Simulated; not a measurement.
## Cu3O2: relaxation of cell and atoms with RPBE

The system is Cu3O2.

```
Cu O
1.0
    -2.02298    2.02298    3.67362
     2.02298   -2.02298    3.67362
     2.02298    2.02298   -3.67362
Cu O
3 2
Direct
  0.00000 0.00000 0.00000
  0.75000 0.25000 0.50000
  0.25000 0.75000 0.50000
  0.50000 0.00000 0.50000
  0.00000 0.50000 0.50000
```

The cell comes from a database or a generator and needn't be the stable form of this composition.

| Property | Result |
| --- | --- |
| Program | unnamed code |
| Task | relaxation of cell and atoms |
| Functional | RPBE |
| Potentials or basis | built-in PAW |
| Cutoff | 420 eV (not typed: the program's choice for these potentials) |
| k mesh | 9 × 9 × 9 |
| Occupations | fermi-dirac, width 0.05 eV |
| Spin | no spin polarisation |

```yaml
Relaxed_volume: 12.69 Å³/atom
Relaxed_cell: a = 4.717 Å, b = 4.717 Å, c = 4.717 Å, α = 127.91°, β = 127.91°, γ = 76.78°
Space_group_after_relaxing_to_0.05_Å: I4/mmm (No. 139)
Energy_gained_by_relaxing: 9.7 meV/atom
Ionic_steps: 7
Pressure_after_relaxing: 0.0 GPa
Band_gap_on_the_k_mesh: none (metal or under the smearing width)
```

Step by step:
| step | energy change (eV) | largest force (eV/Å) | volume (Å³) |
| --- | --- | --- | --- |
| 1 | 0.0000 | 0.0000 | 60.14 |
| 2 | -0.0277 | 0.0000 | 61.42 |
| 3 | -0.0377 | 0.0000 | 63.02 |
| 4 | -0.0374 | 0.0000 | 63.23 |
| 5 | -0.0484 | 0.0000 | 63.23 |
| 6 | -0.0480 | 0.0000 | 63.44 |
| 7 | -0.0486 | 0.0000 | 63.44 |

Final structure:
```xyz
5
Lattice="-2.0712 2.0712 3.6971 2.0712 -2.0712 3.6971 2.0712 2.0712 -3.6971" Properties=species:S:1:pos:R:3 pbc="T T T"
Cu    0.0000    0.0000    0.0000
Cu    0.0000    2.0712    1.8486
Cu    2.0712    0.0000    1.8486
O     0.0000    2.0712    0.0000
O     2.0712    0.0000    0.0000
```

Levels at points of the mesh, in eV from the Fermi level:
```
           k point  band 31  band 32  band 33  band 34  band 35  band 36  band 37  band 38  band 39  band 40
(0.00, 0.00, 0.00)    -1.53    -1.40    -0.67    -0.67     0.36     0.45     5.17     5.17     6.76     7.09
```

Run time: 48 s on 2 threads of Arm Neoverse V1, with other jobs on the host, peak memory 0.46 GiB.

Caveat: the plane-wave basis is chosen anew once the cell has moved, so the energies of steps on either side of that aren't comparable; the pressure holds a Pulay correction of +0.4 GPa for the finite cutoff; an odd number of electrons without spin polarisation forces a metal; a magnetic or distorted state may lie lower; the run has no spin polarisation; semilocal functionals often make such compounds metallic where correlation or magnetic order opens a gap, which also shifts bond lengths; the PAW data sets come from PBE, with cores solved anew for the run's functional, which leaves a small shift of forces and pressure. With open d or f shells a metallic result of RPBE can be an artefact of self-interaction; +U or a hybrid may open a gap.
